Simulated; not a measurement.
**CO on a TiAl(101) slab cut from the P4/mmm phase: a line through an energy map**

How does the energy of CO on a TiAl(101) slab cut from the P4/mmm phase (12 atoms of substrate and one adsorbate in a 2 × 1 cell) vary with height of C13 above the plane of Al11, at tilt of the C13-O14 axis from the surface normal = 0°?

Program: an electronic-structure code. Level of theory: DFT PBE, scalar-relativistic, plane waves, PAW. These are calculated values, not measurements.

13 further runs of the same task are left out: 13 set aside as unsound or not needed.

## 1. Starting point

Symmetry: Pm, No. 6, monoclinic system. The conventional cell has a = 4.958 Å, b = 5.644 Å, c = 22.687 Å, α = 90.00°, β = 90.00°, γ = 90.00°. Ti (site symmetry 1) has 3 Ti at 2.78 to 2.82 Å and 6 Al at 2.84 to 2.85 Å as nearest neighbours. Around Al (site symmetry m) lie 3 Al at 2.77 to 2.82 Å and 6 Ti at 2.85 to 2.86 Å. Around Ti (site symmetry 1) lie 4 Ti at 2.74 to 2.82 Å and 8 Al at 2.84 to 2.91 Å. Al (site symmetry m) has 4 Al at 2.77 to 2.87 Å and 8 Ti at 2.80 to 2.86 Å as nearest neighbours. Ti (site symmetry 1) is surrounded by 3 Ti at 2.74 to 2.82 Å and 6 Al at 2.80 to 2.87 Å. Al (site symmetry m) has 1 C at 1.68 Å as nearest neighbours. Only part of the 11 independent sites is listed.

Coordinates:

```cif
data_structure
_symmetry_space_group_name_H-M 'P 1'
_symmetry_Int_Tables_number 1
_cell_length_a 5.6442
_cell_length_b 4.9582
_cell_length_c 22.6873
_cell_angle_alpha 90.000
_cell_angle_beta 90.000
_cell_angle_gamma 90.000
_cell_volume 634.91
loop_
_atom_site_label
_atom_site_type_symbol
_atom_site_fract_x
_atom_site_fract_y
_atom_site_fract_z
_atom_site_occupancy
Ti1 Ti 0.00000 0.32396 0.17631 1
Ti2 Ti 0.50000 0.32396 0.17631 1
Al1 Al 0.25000 0.82396 0.17631 1
Al2 Al 0.75000 0.82396 0.17631 1
Ti3 Ti 0.00000 0.63771 0.27794 1
Ti4 Ti 0.50000 0.63771 0.27794 1
Al3 Al 0.25000 0.14022 0.27702 1
Al4 Al 0.75000 0.14022 0.27702 1
Ti5 Ti 0.00000 0.95957 0.37601 1
Ti6 Ti 0.50000 0.95957 0.37601 1
Al5 Al 0.25000 0.45661 0.38292 1
Al6 Al 0.75000 0.45661 0.38292 1
C1 C 0.25000 0.45661 0.45697 1
O1 O 0.25000 0.45661 0.50810 1
```

This is the geometry of the first run shown, built on a cell relaxed beforehand with the same method.

## 2. The scan

Atoms count from 1 in the order of the input.

CO stands on one site of a rigid substrate while its tilt and height are varied at a fixed bond length.

The axes are (1) tilt of the C13-O14 axis from the surface normal: 7 values from 0 to 90 °; (2) height of C13 above the plane of Al11: 6 values from 1.68 to 3.23 Å.

Nothing else is relaxed. Points are written as (first, second).

## 3. The run at (0°, 1.68 Å)

A dipole layer in the vacuum cancels the field that periodic copies would set up if the slab's two faces differ.

Contents of input.yaml:

```yaml
crystal:
  lattice:
    - [5.6441828185, 0.0, 0.0]
    - [0.0, 4.9582470464, 0.0]
    - [0.0, 0.0, 22.6873157978]
  atoms:
    - { symbol: Ti, position: [0.0, 0.3239558521, 0.1763099714] }
    - { symbol: Ti, position: [0.5, 0.3239558521, 0.1763099714] }
    - { symbol: Al, position: [0.25, 0.8239558521, 0.1763099714] }
    - { symbol: Al, position: [0.75, 0.8239558521, 0.1763099714] }
    - { symbol: Ti, position: [0.0, 0.6377058016, 0.2779398612] }
    - { symbol: Ti, position: [0.5, 0.6377058016, 0.2779398612] }
    - { symbol: Al, position: [0.25, 0.1402178082, 0.2770225335] }
    - { symbol: Al, position: [0.75, 0.1402178082, 0.2770225335] }
    - { symbol: Ti, position: [0.0, 0.9595688129, 0.3760110215] }
    - { symbol: Ti, position: [0.5, 0.9595688129, 0.3760110215] }
    - { symbol: Al, position: [0.25, 0.456610508, 0.3829151] }
    - { symbol: Al, position: [0.75, 0.456610508, 0.3829151] }
    - { symbol: C, position: [0.25, 0.456610508, 0.456965288] }
    - { symbol: O, position: [0.25, 0.456610508, 0.5080951797] }
basis:
  ecutwfc: 420
kpoints:
  mp_grid: { grid: [5, 6, 1] }
hamiltonian:
  xc: pbe
scf:
  occupations: { method: gaussian, width: 0.1 }
output:
  forces: true
  eigenvalues: true
efield:
  axis: 3
  dipole_correction: true
  ramp_width: 0.04
```

Started as:

```console
$ dft run input.yaml --threads 4 --pin off --max-ram 12288MiB --backend cpu --events-out ev --progress --plain --runs-dir out
```

The log of the run, cut to the lines that bear on the results:

```text
Warning: RAYON_NUM_THREADS=4 ignored (pool sized by the plan → 4); use --threads N
[...]
Pseudopotentials: kind: paw
Pseudopotential: Ti, paw, valence charge 12, recommended cutoff 420 eV (normal), Ti.paw
Pseudopotential: Al, paw, valence charge 3, recommended cutoff 420 eV (normal), Al.paw
Pseudopotential: C, paw, valence charge 4, recommended cutoff 420 eV (normal), C.paw
Pseudopotential: O, paw, valence charge 6, recommended cutoff 420 eV (normal), O.paw
Functional definition: PBE
[...]
Crystal: 14 atoms, lattice volume = 634.910 Å³
Basis set: ecut = 420 eV, 12453 PW (Γ), exchange–correlation on 80×72×320 points (8 copies of the dense FFT grid, shifted against one another)
Bands: 64, of which v1, the nominal top of the filled ones, is band 50 counted from 1 (49 counted from 0)
Symmetry: 2 space group operations
Space group: Pm (ITA 6), of the structure as read, at distance tolerance 8.6e-5 Å
k-points: 12 of 30 (time reversal used)
[...]
SCF iter   1: F=—  HF=-19038.111657 eV  |F-HF|=—  |Δ(HF+E_count)|=         —  Δρ=7.01e-3  dr2=1.54e0  ethr=1.77e-3  p=-0.224 e·Å  D=-6.39e-2 V/Å  ΔV_dip=1.45 eV  dr2_dipole=7.98e-2  V_vac-E_F(+/−)=5.80/4.35 eV  ⟨swp⟩=7.6  Hψ=3711  notcnv=0
[...]
SCF iter   9: F=-19038.014709 eV  HF=-19038.014709 eV  |F-HF|=1.08e-7  |Δ(HF+E_count)|=   2.64e-7  Δρ=1.89e-6  dr2=1.63e-8  ethr=1.00e-10  p=-0.119 e·Å  D=-3.38e-2 V/Å  ΔV_dip=0.77 eV  dr2_dipole=1.36e-10  V_vac-E_F(+/−)=4.97/4.20 eV  ⟨swp⟩=15.4  Hψ=3996  notcnv=0
[...]
SCF converged after 9 iterations
Free energy (F): -19038.014709 eV
[...]
E sigma→0 (E₀):  -19037.978303 eV
Entropy (-TS):   -0.072813 eV (-5.201 meV/atom)
Fermi energy:    0.607005 eV
Dipole field:    D = -0.033791 V/Å  (p = -0.118564 e·Å, saw-weighted, corrected)
Work function:   Φ+ = 4.9658 eV   Φ− = 4.1992 eV
Levels:          The Fermi level and band energies are counted from a zero that moves with the ramp; work functions are not
[...]
--- Forces (eV/Å), atoms counted from 1 ---
  atom   1  Ti    -0.05784292     0.01615596     0.30912291
  atom   2  Ti     0.05784292     0.01615596     0.30912291
  atom   3  Al     0.00000000     0.05583878    -0.24446840
  atom   4  Al     0.00000000     0.02481688    -0.32595896
  atom   5  Ti     0.06558286    -0.08172386     0.20070928
  atom   6  Ti    -0.06558286    -0.08172386     0.20070928
  atom   7  Al    -0.00000000    -0.15433765    -0.11437440
  atom   8  Al    -0.00000000    -0.05096866     0.02121651
[...]
--- Band table (eV; the first three rows and the last of 12) ---
[...]
```

Wall time 10 s (4 threads of Arm Neoverse V2, shared host); peak memory 1.3 GiB.

This gives work function 4.97 eV (top face), 4.20 eV (bottom face); dipole along +c -0.119 e·Å per cell.

## 4. Grid point (0°, 2.12 Å)

input.yaml: that of step 3 with these lines changed.

```diff
@@ -18,4 +18,4 @@
     - { symbol: Al, position: [0.75, 0.456610508, 0.3829151] }
-    - { symbol: C, position: [0.25, 0.456610508, 0.456965288] }
-    - { symbol: O, position: [0.25, 0.456610508, 0.5080951797] }
+    - { symbol: C, position: [0.25, 0.456610508, 0.4763593849] }
+    - { symbol: O, position: [0.25, 0.456610508, 0.5274892766] }
 basis:
```

Started as:

```console
$ dft run input.yaml --threads 4 --pin off --max-ram 12288MiB --backend cpu --events-out ev --progress --plain --runs-dir out
```

The log of the run, cut to the lines that bear on the results:

```text
Warning: RAYON_NUM_THREADS=4 ignored (pool sized by the plan → 4); use --threads N
[...]
[... 6 set-up lines as earlier in the session ...]
[...]
Crystal: 14 atoms, lattice volume = 634.910 Å³
Basis set: ecut = 420 eV, 12453 PW (Γ), exchange–correlation on 80×72×320 points (8 copies of the dense FFT grid, shifted against one another)
Bands: 64, of which v1, the nominal top of the filled ones, is band 50 counted from 1 (49 counted from 0)
[... 2 set-up lines as earlier in the session ...]
[...]
SCF converged after 8 iterations
Free energy (F): -19038.693413 eV
[...]
E sigma→0 (E₀):  -19038.654469 eV
Entropy (-TS):   -0.077887 eV (-5.563 meV/atom)
Fermi energy:    0.728245 eV
Dipole field:    D = -0.020078 V/Å  (p = -0.070447 e·Å, saw-weighted, corrected)
Work function:   Φ+ = 4.6540 eV   Φ− = 4.1985 eV
Levels:          The Fermi level and band energies are counted from a zero that moves with the ramp; work functions are not
[...]
--- Forces (eV/Å), atoms counted from 1 ---
  atom   1  Ti    -0.06689067     0.01070817     0.28855337
  atom   2  Ti     0.06689067     0.01070817     0.28855337
  atom   3  Al     0.00000000     0.04757361    -0.24080494
  atom   4  Al     0.00000000     0.00645343    -0.31648764
  atom   5  Ti     0.09582672    -0.11980490     0.16652985
  atom   6  Ti    -0.09582672    -0.11980490     0.16652985
  atom   7  Al    -0.00000000    -0.07503120    -0.12189719
  atom   8  Al    -0.00000000    -0.03313041     0.04864724
[...]
--- Band table (eV; the first three rows and the last of 12) ---
[...]
```

Run time: 9.4 s. Hardware: 4 threads of Arm Neoverse V2, shared host; peak memory 1.3 GiB.

From the log: work function 4.65 eV (top face), 4.20 eV (bottom face); dipole along +c -0.070 e·Å per cell.

## 5. Grid point (0°, 2.38 Å)

input.yaml: that of step 4 with these lines changed.

```diff
@@ -18,4 +18,4 @@
     - { symbol: Al, position: [0.75, 0.456610508, 0.3829151] }
-    - { symbol: C, position: [0.25, 0.456610508, 0.4763593849] }
-    - { symbol: O, position: [0.25, 0.456610508, 0.5274892766] }
+    - { symbol: C, position: [0.25, 0.456610508, 0.487819533] }
+    - { symbol: O, position: [0.25, 0.456610508, 0.5389494247] }
 basis:
@@ -31,2 +31,6 @@
   eigenvalues: true
+  write_density: true
+  write_potential: true
+  elf: true
+  volumetric_format: npy
 efield:
```

Started as:

```console
$ dft run input.yaml --threads 4 --pin off --max-ram 12288MiB --backend cpu --events-out ev --progress --plain --runs-dir out
```

The log of the run, cut to the lines that bear on the results:

```text
Warning: RAYON_NUM_THREADS=4 ignored (pool sized by the plan → 4); use --threads N
[...]
[... 6 set-up lines as earlier in the session ...]
[...]
Crystal: 14 atoms, lattice volume = 634.910 Å³
Basis set: ecut = 420 eV, 12453 PW (Γ), exchange–correlation on 80×72×320 points (8 copies of the dense FFT grid, shifted against one another)
Bands: 64, of which v1, the nominal top of the filled ones, is band 50 counted from 1 (49 counted from 0)
[... 2 set-up lines as earlier in the session ...]
k-points: 12 of 30 (time reversal used)
[...]
WARN: The output density's exchange-correlation potential varies sharply where the density is thin. Do not read a vacuum level from v_tot or v_xc, or from such a field of the output density. On a cell that repeats whose density bears no net charge and no dipole along the vacuum's axis use [...]
SCF converged after 9 iterations
Free energy (F): -19038.479283 eV
[...]
E sigma→0 (E₀):  -19038.440083 eV
Entropy (-TS):   -0.078400 eV (-5.600 meV/atom)
Fermi energy:    0.797166 eV
Dipole field:    D = -0.013011 V/Å  (p = -0.045652 e·Å, saw-weighted, corrected)
Work function:   Φ+ = 4.4825 eV   Φ− = 4.1873 eV
Levels:          The Fermi level and band energies are counted from a zero that moves with the ramp; work functions are not
[...]
--- Forces (eV/Å), atoms counted from 1 ---
  atom   1  Ti    -0.05285225     0.00669560     0.27842746
  atom   2  Ti     0.05285225     0.00669560     0.27842746
  atom   3  Al     0.00000000     0.02183180    -0.26468622
  atom   4  Al     0.00000000     0.00641182    -0.30467549
  atom   5  Ti     0.07670917    -0.11084318     0.09931663
  atom   6  Ti    -0.07670917    -0.11084318     0.09931663
  atom   7  Al     0.00000000    -0.00335384    -0.08784982
  atom   8  Al    -0.00000000    -0.02052020     0.05062126
[...]
--- Band table (eV; the first three rows and the last of 12) ---
[...]
```

Wall time 14 s (4 threads of Arm Neoverse V2, shared host); peak memory 1.4 GiB.

From the log: work function 4.48 eV (top face), 4.19 eV (bottom face); dipole along +c -0.046 e·Å per cell.

Density in a lattice plane of the grid's cell (edges 4.96 and 22.69 Å, at 0.250 of the third edge), which holds Al and C and O.

Values in e/Å³, 12 rows by 6 columns:
```
0.00 0.00 0.00 0.00 0.00 0.00
0.00 0.00 0.00 0.00 0.00 0.00
0.00 0.00 0.00 0.00 0.00 0.00
0.00 0.00 0.00 0.00 0.00 0.00
0.00 0.01 0.10 0.21 0.03 0.00
0.00 0.04 0.83 2.00 0.18 0.01
0.11 0.14 0.17 0.14 0.15 0.11
0.21 0.22 0.21 0.21 0.18 0.16
0.22 0.15 0.24 0.17 0.19 0.20
0.25 0.21 0.23 0.20 0.21 0.07
0.01 0.01 0.01 0.01 0.01 0.02
0.00 0.00 0.00 0.00 0.00 0.00
```
Columns run along the first of these edges and rows up along the second, over one cell in 6 and 12 even steps from the bottom left corner. Atoms in the plane (fractional): Al at (0.82, 0.18), Al at (0.14, 0.28), Al at (0.46, 0.38), C at (0.46, 0.49), O at (0.46, 0.54).

ELF in the same plane.

Values, 12 rows by 6 columns:
```
0.00 0.00 0.00 0.00 0.00 0.00
0.00 0.00 0.00 0.00 0.00 0.00
0.00 0.00 0.00 0.00 0.00 0.00
0.00 0.00 0.00 0.00 0.00 0.00
0.00 0.13 0.63 0.76 0.36 0.02
0.00 0.16 0.60 0.47 0.42 0.02
0.43 0.73 0.41 0.20 0.60 0.61
0.60 0.64 0.62 0.60 0.61 0.52
0.58 0.20 0.75 0.44 0.39 0.62
0.82 0.63 0.33 0.61 0.61 0.24
0.42 0.28 0.18 0.29 0.34 0.35
0.00 0.00 0.00 0.00 0.00 0.00
```
Columns run along the first of these edges and rows up along the second, over one cell in 6 and 12 even steps from the bottom left corner. Atoms in the plane (fractional): Al at (0.82, 0.18), Al at (0.14, 0.28), Al at (0.46, 0.38), C at (0.46, 0.49), O at (0.46, 0.54).

Both are smooth fields of the valence electrons: close to the nuclei they are not physical.

Outside the cores ELF peaks at 0.97 beside C, off the lines to its neighbours, 0.5 Å from C; 0.90 beside O, off the lines to its neighbours, 0.6 Å from O; 0.89 beside Al, off the lines to its neighbours, 1.2 Å from Al.

## 6. Grid point (0°, 2.73 Å)

input.yaml: that of step 5 with these lines changed.

```diff
@@ -18,4 +18,4 @@
     - { symbol: Al, position: [0.75, 0.456610508, 0.3829151] }
-    - { symbol: C, position: [0.25, 0.456610508, 0.487819533] }
-    - { symbol: O, position: [0.25, 0.456610508, 0.5389494247] }
+    - { symbol: C, position: [0.25, 0.456610508, 0.5032466555] }
+    - { symbol: O, position: [0.25, 0.456610508, 0.5543765472] }
 basis:
@@ -31,6 +31,2 @@
   eigenvalues: true
-  write_density: true
-  write_potential: true
-  elf: true
-  volumetric_format: npy
 efield:
```

Started as:

```console
$ dft run input.yaml --threads 4 --pin off --max-ram 12288MiB --backend cpu --events-out ev --progress --plain --runs-dir out
```

The log of the run, cut to the lines that bear on the results:

```text
Warning: RAYON_NUM_THREADS=4 ignored (pool sized by the plan → 4); use --threads N
[...]
[... 6 set-up lines as earlier in the session ...]
[...]
Crystal: 14 atoms, lattice volume = 634.910 Å³
Basis set: ecut = 420 eV, 12453 PW (Γ), exchange–correlation on 80×72×320 points (8 copies of the dense FFT grid, shifted against one another)
Bands: 64, of which v1, the nominal top of the filled ones, is band 50 counted from 1 (49 counted from 0)
[... 2 set-up lines as earlier in the session ...]
[...]
SCF converged after 10 iterations
Free energy (F): -19038.370614 eV
[...]
E sigma→0 (E₀):  -19038.331323 eV
Entropy (-TS):   -0.078582 eV (-5.613 meV/atom)
Fermi energy:    0.869057 eV
Dipole field:    D = -0.005402 V/Å  (p = -0.018955 e·Å, saw-weighted, corrected)
Work function:   Φ+ = 4.3013 eV   Φ− = 4.1787 eV
Levels:          The Fermi level and band energies are counted from a zero that moves with the ramp; work functions are not
[...]
--- Forces (eV/Å), atoms counted from 1 ---
  atom   1  Ti    -0.02768780    -0.00081084     0.28896380
  atom   2  Ti     0.02768780    -0.00081084     0.28896380
  atom   3  Al     0.00000000     0.00920502    -0.29528815
  atom   4  Al    -0.00000000     0.00168124    -0.30356610
  atom   5  Ti     0.02941269    -0.05441302     0.02581819
  atom   6  Ti    -0.02941269    -0.05441302     0.02581819
  atom   7  Al     0.00000000     0.02685809    -0.04008234
  atom   8  Al    -0.00000000    -0.00760834     0.03666206
[...]
--- Band table (eV; the first three rows and the last of 12) ---
[...]
```

Run time: 11 s. Hardware: 4 threads of Arm Neoverse V2, shared host; peak memory 1.3 GiB.

From the log: work function 4.30 eV (top face), 4.18 eV (bottom face); dipole along +c -0.019 e·Å per cell.

## 7. Grid point (0°, 3.23 Å)

input.yaml: that of step 6 with these lines changed.

```diff
@@ -18,4 +18,4 @@
     - { symbol: Al, position: [0.75, 0.456610508, 0.3829151] }
-    - { symbol: C, position: [0.25, 0.456610508, 0.5032466555] }
-    - { symbol: O, position: [0.25, 0.456610508, 0.5543765472] }
+    - { symbol: C, position: [0.25, 0.456610508, 0.5252854019] }
+    - { symbol: O, position: [0.25, 0.456610508, 0.5764152937] }
 basis:
```

Started as:

```console
$ dft run input.yaml --threads 4 --pin off --max-ram 12288MiB --backend cpu --events-out ev --progress --plain --runs-dir out
```

The log of the run, cut to the lines that bear on the results:

```text
Warning: RAYON_NUM_THREADS=4 ignored (pool sized by the plan → 4); use --threads N
[...]
[... 6 set-up lines as earlier in the session ...]
[...]
Crystal: 14 atoms, lattice volume = 634.910 Å³
Basis set: ecut = 420 eV, 12453 PW (Γ), exchange–correlation on 80×72×320 points (8 copies of the dense FFT grid, shifted against one another)
Bands: 64, of which v1, the nominal top of the filled ones, is band 50 counted from 1 (49 counted from 0)
[... 2 set-up lines as earlier in the session ...]
[...]
SCF converged after 10 iterations
Free energy (F): -19038.438700 eV
[...]
E sigma→0 (E₀):  -19038.400993 eV
Entropy (-TS):   -0.075414 eV (-5.387 meV/atom)
Fermi energy:    0.904716 eV
Dipole field:    D = -0.000828 V/Å  (p = -0.002905 e·Å, saw-weighted, corrected)
Work function:   Φ+ = 4.1995 eV   Φ− = 4.1807 eV
Levels:          The Fermi level and band energies are counted from a zero that moves with the ramp; work functions are not
[...]
--- Forces (eV/Å), atoms counted from 1 ---
  atom   1  Ti    -0.00841292    -0.00336728     0.29928230
  atom   2  Ti     0.00841292    -0.00336728     0.29928230
  atom   3  Al    -0.00000000     0.00712452    -0.30235498
  atom   4  Al    -0.00000000    -0.00007078    -0.30559174
  atom   5  Ti     0.00652875    -0.00881052    -0.00623106
  atom   6  Ti    -0.00652875    -0.00881052    -0.00623106
  atom   7  Al     0.00000000     0.01433839    -0.00958851
  atom   8  Al    -0.00000000    -0.00314406     0.01479734
[...]
--- Band table (eV; the first three rows and the last of 12) ---
[...]
```

Wall time 11 s (4 threads of Arm Neoverse V2, shared host); peak memory 1.3 GiB.

Read from this run: work function 4.20 eV (top face), 4.18 eV (bottom face).

## 8. The line in numbers

| height of C13 above the plane of Al11 (Å) | step | energy (eV) | slope (eV per Å) | work function of the top face (eV) | dipole moment (e·Å) |
| --- | --- | --- | --- | --- | --- |
| 1.68 | 3 | 0.72 | −6.7 | 4.97 | −0.119 |
| 1.90 | – | 0.00 | −0.9 | 4.81 | −0.094 |
| 2.12 | 4 | 0.040 | 0.8 | 4.65 | −0.070 |
| 2.38 | 5 | 0.25 | 0.7 | 4.48 | −0.046 |
| 2.73 | 6 | 0.36 | 0.0 | 4.30 | −0.019 |
| 3.23 | 7 | 0.29 | −0.2 | 4.20 | −0.003 |

Energies count from the lowest point of the line. Rows without a step come from runs not printed here or follow by symmetry. Slopes come from the forces (and the stress, where the cell changes), not from differences of energies.

The lowest point of the line is at 1.90 Å. The highest point computed, at 1.68 Å, lies 0.72 eV above the lowest. This is one cut through a surface in two coordinates; it holds the lowest point sampled, which need not be a minimum. The final runs have no spin polarisation, so no magnetic state was tried and one may lie lower.
